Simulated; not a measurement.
# LaCu2: stress in a strained cell

Aim: deform LaCu2 (equal xy, yz and zx engineering shear strains of -1 %) and compute stress, forces and field gradients with LAPW, PAW and all-electron datasets made for the crystal.

Computed with an electronic-structure code (DFT LDA, scalar-relativistic, unless a step's input says otherwise).

## 1. The structure to begin with

Symmetry: P6/mmm, No. 191, hexagonal system. Conventional cell: a = 4.346 Å, b = 4.346 Å, c = 3.807 Å, α = 90.00°, β = 90.00°, γ = 120.00°. La (site symmetry 6/mmm) has 12 Cu at 3.15 Å as nearest neighbours. Around Cu (site symmetry -6m2) lie 3 Cu at 2.51 Å.

As a file:

```xyz
3
Lattice="4.3460 0.0000 0.0000 -2.1730 3.7637 0.0000 0.0000 0.0000 3.8070" Properties=species:S:1:pos:R:3 pbc="T T T"
La    0.0000    0.0000    0.0000
Cu    0.0000    2.5092    1.9035
Cu    2.1730    1.2546    1.9035
```

Atoms are numbered in the order of the input: La1, Cu2, Cu3.

## 2. The deformed structure

Space group P6/mmm before, P-1 after.

## 3. All-electron LAPW

Contents of input.yaml:

```yaml
crystal:
  lattice:
    - [4.3460015567, -0.0217300078, -0.0217300078]
    - [-2.1918195172, 3.7746127569, -0.0079537349]
    - [-0.019035, -0.019035, 3.807]
  atoms:
    - { symbol: La, position: [0.0, 0.0, 0.0] }
    - { symbol: Cu, position: [0.3333333333, 0.6666666667, 0.5] }
    - { symbol: Cu, position: [0.6666666667, 0.3333333333, 0.5] }
kpoints:
  mp_grid: { grid: [11, 11, 11] }
  band_path:
    path:
      - [0.0, 0.0, 0.0]
      - [0.0, 0.0, 0.5]
      - [-0.5, 0.5, 0.0]
      - [0.0, 0.0, 0.0]
      - [0.0, -0.5, 0.0]
      - [-0.5, 0.0, 0.5]
      - [0.0, 0.0, 0.0]
      - [-0.5, 0.0, 0.0]
      - [0.0, -0.5, 0.5]
    npoints: 5
scf:
  occupations: { method: fermi_dirac, width: 0.05 }
hamiltonian:
  xc: lda
  pseudopotentials: { kind: all_electron, lapw: { basis_error: 0.001 } }
output:
  forces: true
  stress: true
  eigenvalues: true
```

Command:

```console
> dft run input.yaml --threads 1 --pin off --max-ram 4096MiB --backend cpu --events-out ev --progress --plain --runs-dir out
```

The program printed:

```text
LAPW: plane waves up to 9.034 Å⁻¹, error target 1.0e-3 eV per atom; small_component_spin mean_spin; Cu in spheres of 1.249 Å, 19 of its electrons in bands, Dirac shells []; La in spheres of 1.249 Å, 29 of its electrons in bands, Dirac shells []
Engine: dft
Pseudopotentials: kind: all_electron
Pseudopotential: La, LAPW, valence charge 29, Koelling and Harmon's equation, gaussian nucleus
Pseudopotential: Cu, LAPW, valence charge 19, Koelling and Harmon's equation, gaussian nucleus
Functional definition: SPW92
  exchange = slater_x
  correlation = pw_c
Crystal: 3 atoms, lattice volume = 62.267 Å³
Basis set: ecut = 310.9735294784635 eV, 797 PW (Γ), FFT grids on a1+a2, −a1, a3, exchange–correlation at level 2
Bands: 41, of which v1, the nominal top of the filled ones, is band 34 counted from 1 (33 counted from 0)
Symmetry: 2 space group operations
Space group: P-1 (ITA 2), of the structure as read, at distance tolerance 4.0e-5 Å
k-points: 666 of 1331
Non-local potential: La, projectors of the file, none
Non-local potential: Cu, projectors of the file, none
Initial density: superposition of atomic densities (chi_scale 0.1, normalization cell, long waves kept (reshape's long-wave potential 0.00 eV rms))
Initial wavefunctions: plane waves of lowest kinetic energy (no species holds an atomic orbital)
Functional: x = slater, c = lda
iter 1 solved again at ethr=1.34e-2 eV; its pass at ethr=1.00e-1 eV (dr2=8.97e0 eV) is discarded
SCF iter   1: F=—  HF=-320868.359899 eV  |F-HF|=—  |Δ(HF+E_count)|=         —  Δρ=8.49e-2  dr2=8.98e0  ethr=1.34e-2  ⟨swp⟩=2.0  Hψ=177905  notcnv=0
preconditioner: auto → Kerker (q_TF=auto, 2.762 Å⁻¹)  [metal: Δε(μ)=0.004 eV  Ē_g=5.734 eV  σ=0.050 eV  W_gap=0.02  n_scr=20 (ndim 8)  ℏωp=26.2 eV  f_vac=0.000  D(μ)=5.11/eV (n_scr^D=70)]
SCF iter   2: F=—  HF=-320888.312936 eV  |F-HF|=—  |Δ(HF+E_count)|=    2.00e1  Δρ=6.67e-2  dr2=5.94e0  ethr=1.34e-2  ⟨swp⟩=3.0  Hψ=96974  notcnv=0
SCF iter   3: F=—  HF=-320870.227733 eV  |F-HF|=—  |Δ(HF+E_count)|=    1.81e1  Δρ=4.32e-2  dr2=2.74e0  ethr=8.87e-3  ⟨swp⟩=2.1  Hψ=83537  notcnv=0
iter 4 solved again at ethr=2.79e-4 eV; its pass at ethr=4.10e-3 eV (dr2=1.87e-1 eV) is discarded
SCF iter   4: F=—  HF=-320864.729774 eV  |F-HF|=—  |Δ(HF+E_count)|=    5.50e0  Δρ=1.03e-2  dr2=1.87e-1  ethr=2.79e-4  ⟨swp⟩=2.0  Hψ=146204  notcnv=0
SCF iter   5: F=—  HF=-320864.750644 eV  |F-HF|=—  |Δ(HF+E_count)|=   2.09e-2  Δρ=9.11e-3  dr2=1.41e-1  ethr=2.78e-4  ⟨swp⟩=2.0  Hψ=85914  notcnv=0
SCF iter   6: F=—  HF=-320864.676310 eV  |F-HF|=—  |Δ(HF+E_count)|=   7.43e-2  Δρ=4.60e-3  dr2=3.98e-2  ethr=2.11e-4  ⟨swp⟩=2.0  Hψ=81572  notcnv=0
SCF iter   7: F=—  HF=-320864.662655 eV  |F-HF|=—  |Δ(HF+E_count)|=   1.37e-2  Δρ=8.20e-4  dr2=1.09e-3  ethr=5.94e-5  ⟨swp⟩=2.1  Hψ=85841  notcnv=0
SCF iter   8: F=—  HF=-320864.662409 eV  |F-HF|=—  |Δ(HF+E_count)|=   2.46e-4  Δρ=6.46e-4  dr2=5.48e-4  ethr=1.63e-6  ⟨swp⟩=2.0  Hψ=81257  notcnv=0
SCF iter   9: F=—  HF=-320864.662264 eV  |F-HF|=—  |Δ(HF+E_count)|=   1.45e-4  Δρ=3.92e-4  dr2=2.50e-4  ethr=8.19e-7  ⟨swp⟩=2.0  Hψ=81257  notcnv=0
SCF iter  10: F=—  HF=-320864.662158 eV  |F-HF|=—  |Δ(HF+E_count)|=   1.06e-4  Δρ=2.73e-5  dr2=7.43e-7  ethr=3.74e-7  ⟨swp⟩=2.0  Hψ=81258  notcnv=0
SCF iter  11: F=—  HF=-320864.662158 eV  |F-HF|=—  |Δ(HF+E_count)|=   4.03e-8  Δρ=1.95e-5  dr2=5.78e-7  ethr=1.11e-9  ⟨swp⟩=2.7  Hψ=82096  notcnv=0
SCF iter  12: F=-320864.662158 eV  HF=-320864.662158 eV  |F-HF|=2.99e-8  |Δ(HF+E_count)|=   2.04e-7  Δρ=4.20e-6  dr2=2.22e-8  ethr=8.62e-10  ⟨swp⟩=2.2  Hψ=81415  notcnv=0
SCF 1 converged in 12 iterations: F = -320864.662158 eV  dr2 = 2.22e-8
NSCF: frozen V_eff on 41 k-points
SCF converged after 12 iterations
Free energy (F): -320864.662158 eV
Harris-Foulkes:  -320864.662158 eV  (|F-HF|=2.99e-8)
Internal energy: -320864.649027 eV  (E = F + TS)
E sigma→0 (E₀):  -320864.655593 eV
Entropy (-TS):   -0.013131 eV (-4.377 meV/atom)
Fermi energy:    14.271685 eV
--- Per-component energies (eV) ---
  E_band       = -3205.034140
  E_kinetic    = 338012.221905
  E_xc         = -8912.558255
  E_electrostatic = -649964.312678  (all electrons and nuclei)
  E_smearing   = -0.013131  (= −TS)
  E_closure    = 0.000000  (closes the sum)
  E_atoms      = -320849.239324  (free atoms, spherical and without spin; not in F)
  Σ components = -320864.662158   (vs F -320864.662158, Δ=0.00e0)
  Basis errors (estimates in eV, not in F): energy 3.8e-4 per atom: plane waves 3.6e-4 (2.0e-4 summed), levels above the bands 7.7e-20, relativity 5.8e-9, radial functions 2.4e-5, core shells 9.4e-10; eigenvalues (radial functions only) 5.7e-7; not estimated: angular momenta, meshes, grids; target (lapw.basis_error) 1.0e-3; muffin-tin radii Cu 1.249 Å, La 1.249 Å
--- Forces (eV/Å), atoms counted from 1 ---
  atom   1  La     0.00000000     0.00000000     0.00000000
  atom   2  Cu     0.02048947     0.00043262    -0.00110799
  atom   3  Cu    -0.02048947    -0.00043262     0.00110799
  max |Σ_I F_I| component: 0.00e0 eV/Å
--- Stress (GPa, compression-positive) ---
       -6.889334       0.203843       0.207213
        0.203843      -6.897980       0.207224
        0.207213       0.207224      -4.511142
  P = ⅓ Tr σ = -6.0995 GPa (-60.995 kbar)
--- Band table (eV; the first three rows and the last of 666) ---
  k-point 0: bands = ["-244.3523", "-178.2196", "-178.2191", "-178.2142", "-97.6490", "-97.6396", "-82.5894", "-82.5839", "-82.5837", "-82.5740", "-82.5739", "-55.4815", "-55.4813", "-55.4740", "-55.4709", "-55.4301", "-55.4270", "-18.3812", "-1.9296", "-1.9278", "-1.7670", "7.8712", "10.4235", "11.0302", "11.0413", "11.0564", "11.0777", "11.2293", "11.2680", "11.4665", "11.6131", "11.6139", "14.4492", "14.5136", "14.8116", "15.8170", "15.9856", "16.1865", "16.1893", "16.3824", "16.3862"]
  k-point 1: bands = ["-244.3523", "-178.2196", "-178.2191", "-178.2142", "-97.6490", "-97.6396", "-82.5894", "-82.5839", "-82.5837", "-82.5740", "-82.5739", "-55.4816", "-55.4813", "-55.4740", "-55.4709", "-55.4301", "-55.4270", "-18.3765", "-1.9229", "-1.9216", "-1.8347", "8.0018", "10.4630", "10.9725", "10.9824", "11.0877", "11.1102", "11.1849", "11.2220", "11.4931", "11.6358", "11.6370", "14.5425", "14.6062", "14.8467", "15.8181", "15.9025", "16.1905", "16.1934", "16.3879", "16.3932"]
  k-point 2: bands = ["-244.3523", "-178.2196", "-178.2191", "-178.2142", "-97.6490", "-97.6396", "-82.5894", "-82.5839", "-82.5837", "-82.5740", "-82.5739", "-55.4816", "-55.4813", "-55.4740", "-55.4710", "-55.4301", "-55.4270", "-18.3639", "-2.0123", "-1.9050", "-1.9023", "8.3653", "10.5700", "10.8828", "10.8895", "11.0805", "11.1103", "11.1162", "11.1363", "11.5656", "11.6788", "11.6825", "14.7233", "14.8009", "14.8617", "15.7785", "15.8213", "16.2026", "16.2061", "16.4088", "16.4195"]
  k-point 665: bands = ["-244.3523", "-178.2196", "-178.2191", "-178.2142", "-97.6461", "-97.6425", "-82.5894", "-82.5839", "-82.5837", "-82.5740", "-82.5739", "-55.4801", "-55.4783", "-55.4747", "-55.4662", "-55.4416", "-55.4241", "-18.3529", "-2.2601", "-2.0151", "-1.7983", "9.9125", "10.3423", "10.6530", "10.8400", "10.9499", "11.1348", "11.2001", "11.3993", "11.5249", "11.8068", "11.9177", "12.7190", "14.5768", "15.3545", "15.7732", "16.0989", "16.1639", "16.2350", "16.3443", "16.4132"]
```

Run time: 6.2 min. Hardware: 1 thread of Intel Xeon Platinum 8488C (Sapphire Rapids), shared host; peak memory 3.4 GiB.

This run gives: pressure -6.10 GPa; no gap; largest force 0.021 eV/Å.

## 4. Frozen-core PAW

Contents of input.yaml:

```yaml
crystal:
  lattice:
    - [4.3460015567, -0.0217300078, -0.0217300078]
    - [-2.1918195172, 3.7746127569, -0.0079537349]
    - [-0.019035, -0.019035, 3.807]
  atoms:
    - { symbol: La, position: [0.0, 0.0, 0.0] }
    - { symbol: Cu, position: [0.3333333333, 0.6666666667, 0.5] }
    - { symbol: Cu, position: [0.6666666667, 0.3333333333, 0.5] }
kpoints:
  mp_grid: { grid: [11, 11, 11] }
scf:
  occupations: { method: fermi_dirac, width: 0.05 }
hamiltonian:
  xc: lda
  pseudopotentials: { kind: paw }
output:
  forces: true
  stress: true
  eigenvalues: true
  efg: { contact_densities: true }
  write_density: true
  write_potential: true
  elf: true
  volumetric_format: npy
```

Command:

```console
> dft run input.yaml --threads 1 --pin off --max-ram 4096MiB --backend cpu --events-out ev --progress --plain --runs-dir out
```

The program printed:

```text
La: output.efg is read without spin–orbit coupling, which moves field gradients at and beside such atoms by some per cent and up to a factor of two; PAW files take it under magnetization.noncollinear and magnetization.spin_orbit
[... 1 set-up line as earlier in the session ...]
Pseudopotentials: kind: paw
Pseudopotential: La, paw, valence charge 11, recommended cutoff 420 eV (normal)
Pseudopotential: Cu, paw, valence charge 19, recommended cutoff 420 eV (normal)
[... 3 set-up lines as earlier in the session ...]
Crystal: 3 atoms, lattice volume = 62.267 Å³
Basis set: ecut = 420 eV, 1219 PW (Γ)
Bands: 30, of which v1, the nominal top of the filled ones, is band 25 counted from 1 (24 counted from 0)
[... 2 set-up lines as earlier in the session ...]
k-points: 666 of 1331
Non-local potential: La, projectors of the file, l = 0: 3, l = 1: 2, l = 2: 2, l = 3: 3
Non-local potential: Cu, projectors of the file, l = 0: 3, l = 1: 2, l = 2: 3, l = 3: 1
PAW form: soft (Blöchl's): semilocal exchange-correlation on the pseudo side does not see the compensation charge
PAW frozen core: La, regenerated for the run's functional, and the local potential with it (the file was generated under x = pbe(κ = 0.804, μ = 0.2195149727645171), c = pbe(β = 0.06672455060314922))
PAW frozen core: Cu, regenerated for the run's functional, and the local potential with it (the file was generated under x = pbe(κ = 0.804, μ = 0.2195149727645171), c = pbe(β = 0.06672455060314922))
PAW one-centre angular grid: La, 590 points (default); XC on 64 Gauss nodes
PAW one-centre angular grid: Cu, 590 points (default); XC on 64 Gauss nodes
Initial density: superposition of atomic densities (neutral atoms: chi_scale 0, normalization atom), corrected by the library's trained network
Initial wavefunctions: pseudopotential atomic-orbital guess
[... 1 set-up line as earlier in the session ...]
SCF iter   1: F=—  HF=-19187.966554 eV  |F-HF|=—  |Δ(HF+E_count)|=         —  Δρ=1.50e-2  dr2=6.62e-2  ethr=1.77e-3  ⟨swp⟩=5.0  Hψ=67704  notcnv=0
preconditioner: auto → Kerker (q_TF=auto, 2.621 Å⁻¹)  [metal: Δε(μ)=0.004 eV  Ē_g=6.856 eV  σ=0.050 eV  W_gap=0.02  n_scr=20 (ndim 8)  ℏωp=26.2 eV  f_vac=0.000  D(μ)=1.56/eV (n_scr^D=8)]
SCF iter   2: F=—  HF=-19187.954556 eV  |F-HF|=—  |Δ(HF+E_count)|=   1.20e-2  Δρ=2.98e-3  dr2=5.80e-3  ethr=1.35e-4  ⟨swp⟩=2.0  Hψ=37843  notcnv=0  defer=9
SCF iter   3: F=—  HF=-19187.952721 eV  |F-HF|=—  |Δ(HF+E_count)|=   1.84e-3  Δρ=2.09e-3  dr2=1.47e-3  ethr=1.18e-5  ⟨swp⟩=2.0  Hψ=36835  notcnv=0  defer=9
SCF iter   4: F=—  HF=-19187.952177 eV  |F-HF|=—  |Δ(HF+E_count)|=   5.44e-4  Δρ=2.35e-4  dr2=7.68e-5  ethr=2.99e-6  ⟨swp⟩=2.1  Hψ=33756  notcnv=0  defer=9
SCF iter   5: F=—  HF=-19187.952154 eV  |F-HF|=—  |Δ(HF+E_count)|=   2.35e-5  Δρ=6.32e-5  dr2=5.69e-6  ethr=1.57e-7  ⟨swp⟩=2.0  Hψ=32246  notcnv=0  defer=9
SCF iter   6: F=—  HF=-19187.952153 eV  |F-HF|=—  |Δ(HF+E_count)|=   5.77e-7  Δρ=2.52e-5  dr2=4.12e-7  ethr=1.16e-8  ⟨swp⟩=2.0  Hψ=30492  notcnv=0  defer=9
SCF iter   7: F=-19187.952153 eV  HF=-19187.952153 eV  |F-HF|=6.10e-8  |Δ(HF+E_count)|=   3.95e-8  Δρ=7.11e-6  dr2=5.39e-8  ethr=2.04e-10  ⟨swp⟩=9.8  Hψ=144621  notcnv=0
SCF 1 converged in 7 iterations: F = -19187.952153 eV  dr2 = 5.39e-8
  Residual-converged pass: ⟨swp⟩=1.0  Hψ=22650  notcnv=0  max |occ|·‖R‖ = 7.1e-9 eV (tolerance 1.0e-8 eV)  dr2=5.39e-8  dr2_onsite=6.58e-8  max |Δocc| = 1.2e-10
SCF converged after 7 iterations
Free energy (F): -19187.952153 eV
Harris-Foulkes:  -19187.952153 eV  (|F-HF|=6.10e-8)
Internal energy: -19187.939015 eV  (E = F + TS)
E sigma→0 (E₀):  -19187.945584 eV
Entropy (-TS):   -0.013138 eV (-4.379 meV/atom)
Fermi energy:    12.532220 eV
--- Per-component energies (eV) ---
  E_band       = -906.472165
  E_kinetic    = 792.821713
  E_local      = -10974.409885  (includes V_loc(G=0)·N_el)
  E_nonlocal   = 883.519755
  E_hartree    = 4867.702415
  E_xc         = -315.436816
  E_vxc        = -377.048092  (∫ρ·V_xc dr)
  E_paw        = -8427.955973  (= ΣΔE_a)
  E_vpaw       = -966.779263  (= ΣTr[D̂ρ^β])
  E_aug_tail   = 0.000429  (compensation charges beyond the density's cutoff)
  E_ewald      = -6015.402689
  E_core_change = 1.222036  (= ΣΔE_core)
  E_smearing   = -0.013138  (= −TS)
  E_closure    = 0.000000  (closes the sum)
  Σ components = -19187.952153   (vs F -19187.952153, Δ=0.00e0)
--- Forces (eV/Å), atoms counted from 1 ---
  atom   1  La     0.00000000     0.00000000     0.00000000
  atom   2  Cu     0.02049845     0.00043063    -0.00110845
  atom   3  Cu    -0.02049845    -0.00043063     0.00110845
  max |Σ_I F_I| component: 0.00e0 eV/Å
--- Stress (GPa, compression-positive) ---
       -6.898491       0.204030       0.207211
        0.204030      -6.907201       0.207237
        0.207211       0.207237      -4.527851
  P = ⅓ Tr σ = -6.1112 GPa (-61.112 kbar)
--- PAW observables at the nuclei: V_zz in 10²¹ V/m², potentials from the cell's mean, atoms counted from 1 ---
  atom   1  La V_zz =    +1.509122   η = 0.1797   by run symmetry: allowed
            electrostatic potential = -9877.066818 V   contact ρ = 2238467.381531 e/Å³
  atom   2  Cu V_zz =    +5.115613   η = 0.0488   by run symmetry: allowed
            electrostatic potential = -3759.156560 V   contact ρ = 146796.043693 e/Å³
  atom   3  Cu V_zz =    +5.115613   η = 0.0488   by run symmetry: allowed
            electrostatic potential = -3759.156560 V   contact ρ = 146796.043693 e/Å³
--- Band table (eV; the first three rows and the last of 666) ---
  k-point 0: bands = ["-99.3950", "-99.3858", "-57.2224", "-57.2215", "-57.2137", "-57.2115", "-57.1702", "-57.1667", "-20.1249", "-3.6697", "-3.6680", "-3.5074", "6.1306", "8.6848", "9.2917", "9.3029", "9.3183", "9.3396", "9.4911", "9.5298", "9.7276", "9.8746", "9.8756", "12.7112", "12.7756", "13.0743", "14.0612", "14.2284", "14.4265", "14.4293"]
  k-point 1: bands = ["-99.3950", "-99.3858", "-57.2224", "-57.2215", "-57.2137", "-57.2115", "-57.1702", "-57.1667", "-20.1202", "-3.6631", "-3.6617", "-3.5750", "6.2612", "8.7244", "9.2341", "9.2441", "9.3495", "9.3720", "9.4467", "9.4837", "9.7542", "9.8975", "9.8985", "12.8042", "12.8679", "13.1093", "14.0623", "14.1463", "14.4308", "14.4336"]
  k-point 2: bands = ["-99.3950", "-99.3858", "-57.2224", "-57.2215", "-57.2137", "-57.2115", "-57.1702", "-57.1667", "-20.1076", "-3.7526", "-3.6451", "-3.6425", "6.6249", "8.8312", "9.1443", "9.1512", "9.3422", "9.3722", "9.3779", "9.3981", "9.8268", "9.9405", "9.9440", "12.9848", "13.0616", "13.1222", "14.0245", "14.0651", "14.4436", "14.4471"]
  k-point 665: bands = ["-99.3921", "-99.3886", "-57.2206", "-57.2187", "-57.2153", "-57.2061", "-57.1816", "-57.1639", "-20.0966", "-4.0003", "-3.7553", "-3.5384", "8.1730", "8.6042", "8.9149", "9.1016", "9.2114", "9.3962", "9.4613", "9.6607", "9.7863", "10.0684", "10.1798", "10.9807", "12.8373", "13.6115", "14.0275", "14.3404", "14.4036", "14.4766"]
```

Run time: 62 s. Hardware: 1 thread of Intel Xeon Platinum 8488C (Sapphire Rapids), shared host; peak memory 1.1 GiB.

Read from it: pressure -6.11 GPa; no gap; largest force 0.021 eV/Å; Vzz La1 1.51 (η = 0.18), Cu2 5.12 (η = 0.05) (10²¹ V/m²).

Density in a lattice plane of the grid's cell (edges 4.35 and 4.36 Å, at 0.500 of the third edge), which holds Cu.

Ten even steps from '0' (0.07 e/Å³) to '9' (56.89 e/Å³):
```
000000000000000000000000
000000000000000000000000
000000000000000000000000
000000001110000000000000
000000023431000000000000
000000258841000000000000
000001489720000000000000
000001455210000000000000
000001121000000000000000
000000000000000000000000
000000000000000012110000
000000000000001255410000
000000000000002798410000
000000000000014885200000
000000000000013432000000
000000000000001110000000
000000000000000000000000
000000000000000000000000
000000000000000000000000
000000000000000000000000
```
Columns run along the first of these edges and rows up along the second, over one cell in 24 and 20 even steps from the bottom left corner. Atoms in the plane (fractional): Cu at (0.33, 0.67), Cu at (0.67, 0.33).

ELF in the same plane.

Values, 12 rows by 12 columns:
```
0.08 0.16 0.30 0.32 0.23 0.19 0.19 0.22 0.32 0.30 0.16 0.08
0.20 0.30 0.29 0.21 0.22 0.25 0.21 0.20 0.30 0.31 0.21 0.16
0.34 0.31 0.21 0.27 0.57 0.57 0.24 0.20 0.32 0.34 0.31 0.30
0.35 0.23 0.22 0.57 0.90 0.58 0.21 0.23 0.34 0.32 0.30 0.32
0.29 0.19 0.25 0.57 0.58 0.25 0.19 0.28 0.23 0.20 0.20 0.22
0.26 0.19 0.21 0.24 0.21 0.19 0.27 0.19 0.21 0.24 0.21 0.19
0.29 0.22 0.20 0.20 0.23 0.28 0.19 0.25 0.58 0.57 0.25 0.19
0.35 0.32 0.30 0.32 0.34 0.23 0.21 0.58 0.90 0.57 0.22 0.23
0.34 0.30 0.31 0.34 0.32 0.20 0.24 0.57 0.57 0.27 0.21 0.31
0.20 0.16 0.21 0.31 0.30 0.20 0.21 0.25 0.22 0.21 0.29 0.30
0.08 0.08 0.16 0.30 0.32 0.22 0.19 0.19 0.23 0.32 0.30 0.16
0.05 0.08 0.20 0.34 0.35 0.29 0.27 0.29 0.35 0.34 0.20 0.08
```
Columns run along the first of these edges and rows up along the second, over one cell in 12 and 12 even steps from the bottom left corner. Atoms in the plane (fractional): Cu at (0.33, 0.67), Cu at (0.67, 0.33).

Both are smooth fields of the valence electrons: close to the nuclei they are not physical.

(Continued in part 2 of 2.)
